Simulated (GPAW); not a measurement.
# InPt (R-3m) in GPAW: reference runs

Reference runs on InPt: the cell as given.

All numbers are computed with GPAW 26.7.0; they aren't measurements. Logs are shortened: lines on timing, memory, paths and dates and some standing lists are left out, and cuts for length are marked. The log counts tension as positive stress, the text compression.

### Step 1. The structure

Symmetry: R-3m, No. 166, trigonal system. Conventional cell: a = 3.165 Å, b = 3.165 Å, c = 12.986 Å, α = 90.00°, β = 90.00°, γ = 120.00°. Around Pt (site symmetry -3m) lie 6 In at 2.83 Å and 6 Pt at 3.16 Å. Around In (site symmetry -3m) lie 6 Pt at 2.83 Å and 6 In at 3.16 Å.

The cell comes from a database or a generator and needn't be the stable form of this composition.

### Step 2. Single point, PBE

The input, run.py:

```python
from ase import Atoms
from ase.dft.bandgap import bandgap
from ase.io import write
from ase.units import Bohr, GPa
from gpaw import GPAW, PW
from gpaw.elf import elf_from_dft_calculation

atoms = Atoms(['Pt', 'In'],
              cell=[[1.5824430615, 0.9136239275, 4.3286344515],
                    [-1.5824430615, 0.9136239275, 4.3286344515],
                    [0.0, -1.8272478551, 4.3286344515]],
              scaled_positions=[[0.0, 0.0, 0.0],
                                [0.5, 0.5, 0.5]],
              pbc=True)

calc = GPAW(mode=PW(600),
            xc='PBE',
            kpts={'size': (10, 10, 10), 'gamma': True},
            occupations={'name': 'fermi-dirac', 'width': 0.05},
            nbands=26,
            convergence={'density': 1e-05, 'energy': 1e-05},
            maxiter=150,
            txt='gpaw.txt')
atoms.calc = calc
energy = atoms.get_potential_energy()
forces = atoms.get_forces()
stress = atoms.get_stress()
calc.write('gs.gpw')
write('result.traj', atoms)
print(f'Energy: {energy:.6f} eV')
print('Forces (eV/A):')
print(forces.round(4))
print('Stress (GPa):', (stress / GPa).round(3))
print('Fermi level:', round(calc.get_fermi_level(), 4), 'eV')
print(f'Gap: {bandgap(calc)[0]:.4f} eV, direct: {bandgap(calc, direct=True)[0]:.4f} eV')

# fields on the real-space grid
write('density.cube', atoms, data=calc.get_pseudo_density() * Bohr**3)
write('potential.cube', atoms, data=calc.get_electrostatic_potential())
write('elf.cube', atoms, data=elf_from_dft_calculation(calc).data)
```

Potentials or basis: GPAW PAW data sets (gpaw-data 1.2.1), pw.

Started as:

```
OMP_NUM_THREADS=1 python run.py
```

gpaw.txt:

```text
__  _  _
 | _ |_)|_||  |
 |__||  | ||/\| - 26.7.0

Input parameters:
  mode=PW(ecut=600.0),
  convergence={'density': 1e-05, 'energy': 1e-05},
  kpts=MonkhorstPack(size=(10, 10, 10), gamma=True),
  maxiter=150,
  nbands=26,
  occupations=Occupations(name='fermi-dirac', width=0.05),
  xc=XC(name='PBE')

Diagonalizing LCAO Hamiltonian
Converting LCAO to pw mode

       In

       Pt

Atoms  # Å, Bohr magnetons
|   | symbol |        x |         y |        z |    initial magnetic moments |
|---|--------|----------|-----------|----------|-----------------------------|
| 0 |     Pt | 0.000000 |  0.000000 | 0.000000 | ( 0.0000,  0.0000,  0.0000) |
| 1 |     In | 0.000000 | -0.000000 | 6.492952 | ( 0.0000,  0.0000,  0.0000) |

Unit cell  # Å
| periodic |         x |         y |        z |  lengths |    angles |
|----------|-----------|-----------|----------|----------|-----------|
|      yes |  1.582443 |  0.913624 | 4.328634 | 4.698501 | 39.363752 |
|      yes | -1.582443 |  0.913624 | 4.328634 | 4.698501 | 39.363752 |
|      yes |  0.000000 | -1.827248 | 4.328634 | 4.698501 | 39.363752 |

Number of symmetries: 12
Symmetry operations  # r_c * U_cc + t_c -> r_c
|    | kind |            matrix            |
|----|------|------------------------------|
|  0 |  E   |  1, 0, 0,  0, 1, 0,  0, 0, 1 |
|  1 |  σ   |  1, 0, 0,  0, 0, 1,  0, 1, 0 |
|  2 |  σ   |  0, 1, 0,  1, 0, 0,  0, 0, 1 |
|  3 |  C3  |  0, 1, 0,  0, 0, 1,  1, 0, 0 |
|  4 |  C3  |  0, 0, 1,  1, 0, 0,  0, 1, 0 |
|  5 |  σ   |  0, 0, 1,  0, 1, 0,  1, 0, 0 |
|  6 |  C2  |  0, 0,-1,  0,-1, 0, -1, 0, 0 |
|  7 |  S6  |  0, 0,-1, -1, 0, 0,  0,-1, 0 |
|  8 |  S6  |  0,-1, 0,  0, 0,-1, -1, 0, 0 |
|  9 |  C2  |  0,-1, 0, -1, 0, 0,  0, 0,-1 |
| 10 |  C2  | -1, 0, 0,  0, 0,-1,  0,-1, 0 |
| 11 |  i   | -1, 0, 0,  0,-1, 0,  0, 0,-1 |

BZ-sampling:
  Number of BZ points: 1000
  Number of IBZ points: 116

  Monkhorst-Pack size: [10, 10, 10]
  Monkhorst-Pack shift: [0.05, 0.05, 0.05]

K-points  # in reciprocal-cell coordinates
|     |                                coordinates |     weight |
|-----|--------------------------------------------|------------|
|   0 | (  0.00000000,   0.00000000,   0.00000000) | 0.00100000 |
|   1 | (  0.10000000,   0.00000000,  -0.10000000) | 0.00600000 |
|   2 | (  0.10000000,   0.00000000,   0.00000000) | 0.00600000 |
|   3 | (  0.10000000,   0.10000000,  -0.10000000) | 0.00600000 |
|   4 | (  0.10000000,   0.10000000,   0.00000000) | 0.00600000 |
|   5 | (  0.10000000,   0.10000000,   0.10000000) | 0.00200000 |
|   6 | (  0.20000000,  -0.10000000,  -0.10000000) | 0.00600000 |
|   7 | (  0.20000000,   0.00000000,  -0.20000000) | 0.00600000 |
|   8 | (  0.20000000,   0.00000000,  -0.10000000) | 0.01200000 |
|   9 | (  0.20000000,   0.00000000,   0.00000000) | 0.00600000 |
| ... |                                            |            |
| 115 | (  0.50000000,   0.50000000,   0.50000000) | 0.00100000 |

Plane wave coefficients: 1278
Cutoff: 600.0 eV

Spin-components: 1 (collinear spins)
Bands:           26
Projectors:      12
Spin-degeneracy: 2
Datatype:        complex128

Parallelization:
  kpt:    1
  domain: 1
  band:   1

Density:
  Valence electrons: 29.0
  Components: 1
  Grid points: [27 27 27]
  Charge: 0.0  # |e|

Potential:
  Grid points: [27 27 27]

species:
  Pt:
    name:    Platinum
    Z:       78.0
    valence: 16
    core:    62
    charge:  0.0  # [|e|]
    compensation charges:
      type: gauss
      rc: 0.41  # [Å]
      lmax: 2
    cutoffs:
      filter: 2.26  # [Å]
      core: 2.26  # [Å]
    projectors
    | kind |    occ | energy [eV] | rcut [Å] |
    |------|--------|-------------|----------|
    |   6s |  1.000 |      -5.628 |    1.307 |
    |   5p |  6.000 |     -56.051 |    1.371 |
    |   6p |  0.000 |      -0.845 |    1.371 |
    |   5d |  9.000 |      -6.153 |    1.307 |
    |    s |        |      21.583 |    1.307 |
    |    d |        |      21.058 |    1.307 |

    Using partial waves for Pt as LCAO basis

  In:
    name:    Indium
    Z:       49.0
    valence: 13
    core:    36
    charge:  0.0  # [|e|]
    compensation charges:
      type: gauss
      rc: 0.36  # [Å]
      lmax: 2
    cutoffs:
      filter: 2.09  # [Å]
      core: 2.48  # [Å]
    projectors
    | kind |    occ | energy [eV] | rcut [Å] |
    |------|--------|-------------|----------|
    |   5s |  2.000 |      -8.203 |    1.185 |
    |   5p |  1.000 |      -2.521 |    1.244 |
    |   4d | 10.000 |     -18.629 |    1.148 |
    |    s |        |      19.008 |    1.185 |
    |    p |        |      24.691 |    1.244 |
    |    d |        |       8.583 |    1.148 |

    Using partial waves for In as LCAO basis

Reference energy: -660350.782428  # eV

eigensolver:
  PPCG
  Converge bands: occupied
  niter=2

density mixing:
  MSR1-Mixer
  Pratt-step length: 0.05
  Maximum mixing coefficient: 0.75
  Old densities: 10
  SVD Regularization: 0.005
  Good broyden scale: 1.0
  Trust region scale: 1.0
  Backstep threshold: 4.0
  History deletion threshold: 6.0
  Fourier metric: weight=20.0, sigma=0.015

occupation numbers:
  Fermi-Dirac:
    width: 0.0500  # eV

poisson solver:
  ecut: 4800.0  # eV

xc functional:
  name: PBE with 2 nearest neighbor stencil

convergence criteria:
- Maximum integral of absolute [dens]ity change: 1e-05 electrons / valence electron
- Maximum [total energy] change in last 3 cyles: 1e-05 eV / valence electron
- Maximum integral of absolute [eigenst]ate change: 4e-08 eV^2 / valence electron
maximum number of iterations: 150

SCF iterations
|iter     | |      energy | eigst |  dens |
|---------|-|-------------|-------|-------|
|iter:   1| |  -10.071013 | +0.05 |       |
|iter:   2| |   -9.991713 | -2.42 | -1.32 |
|iter:   3| |   -9.753513 | -2.25 | -1.37 |
|iter:   4| |   -9.744796 | -2.95 | -1.82 |
|iter:   5| |   -9.746069 | -3.46 | -2.26 |
|iter:   6| |   -9.745746 | -4.82 | -2.83 |
|iter:   7| |   -9.745788 | -5.80 | -3.42 |
|iter:   8| |   -9.745797c| -6.49 | -3.93 |
|iter:   9| |   -9.745797c| -8.24c| -4.68 |
|iter:  10| |   -9.745798c| -8.04c| -5.15c|

Converged in 10 steps
Energy contributions relative to reference atoms: (reference = -660350.782428)

Energy contributions:
  Kinetic:           5.045488
  Coulomb:          -4.895296
  Zero:             -0.428842
  External:          0.000000
  Xc:               -9.463568
  Entropy:          -0.007159
  Spinorbit:         0.000000
  ----------------------------
  Free energy:      -9.749377
  Extrapolated:     -9.745798

dipole moment: (0.000000, 0.000000, -43.878661)  # |e|*Ang

Fermi level: 9.845
Eigenvalues  # (at kpt = [0.000, 0.000, 0.000])
| band index |      eig [eV] | occ [0-2] |
|------------|---------------|-----------|
|          0 |       -42.749 |     2.000 |
|        ... |               |           |
|          7 |        -4.515 |     2.000 |
|          8 |        -0.558 |     2.000 |
|          9 |         5.302 |     2.000 |
|         10 |         7.028 |     2.000 |
|         11 |         7.028 |     2.000 |
|         12 |         7.836 |     2.000 |
[... 8 lines left out ...]
|         21 |        25.240 |     0.000 |
|         22 |        26.105 |     0.000 |
|        ... |               |           |
|         25 |        31.249 |     0.000 |

No gap
No difference between direct/indirect transitions

Forces  # eV/Ang
|       x |       y |        z |
|---------|---------|----------|
| 0.00000 | 0.00000 | -0.00000 |  # Pt   0
| 0.00000 | 0.00000 |  0.00000 |  # In   1

Stress tensor  # eV/Ang^3
|         x |        y |        z |
|-----------|----------|----------|
|  0.005945 | 0.000000 | 0.000000 |
| -0.000000 | 0.005945 | 0.000000 |
|  0.000000 | 0.000000 | 0.003642 |

# Writing to gs.gpw (mode='')
```

It took 1.8 min on 1 thread of Intel Xeon at 2.60GHz (Ice Lake), shared host; peak memory 0.24 GiB.

What came out:

- Free energy: -9.7494 eV
- Pressure: -0.8 GPa
- Band gap on the k mesh: none (metal or under the smearing width)

Stress tensor (GPa, compression positive):
```
-0.95  0.00  0.00
 0.00 -0.95  0.00
 0.00  0.00 -0.58
```

Levels at points of the mesh, in eV from the Fermi level:
| k point | band 13 | band 14 | band 15 | band 16 | band 17 | band 18 |
| --- | --- | --- | --- | --- | --- | --- |
| (0.00, 0.00, 0.00) | -2.01 | -2.01 | -1.26 | 3.05 | 10.40 | 10.40 |
| (0.50, 0.00, 0.00) | -2.83 | -0.97 | 0.37 | 3.38 | 4.70 | 8.27 |
| (0.50, 0.50, 0.00) | -2.26 | -0.95 | -0.48 | 0.85 | 3.54 | 5.18 |
| (0.50, 0.50, 0.50) | -2.99 | -2.18 | -2.18 | 10.99 | 11.66 | 12.16 |

Caveat: the program warned that so skewed a cell can give wrong results. The run has no spin-orbit coupling, so splittings on Pt are missing.
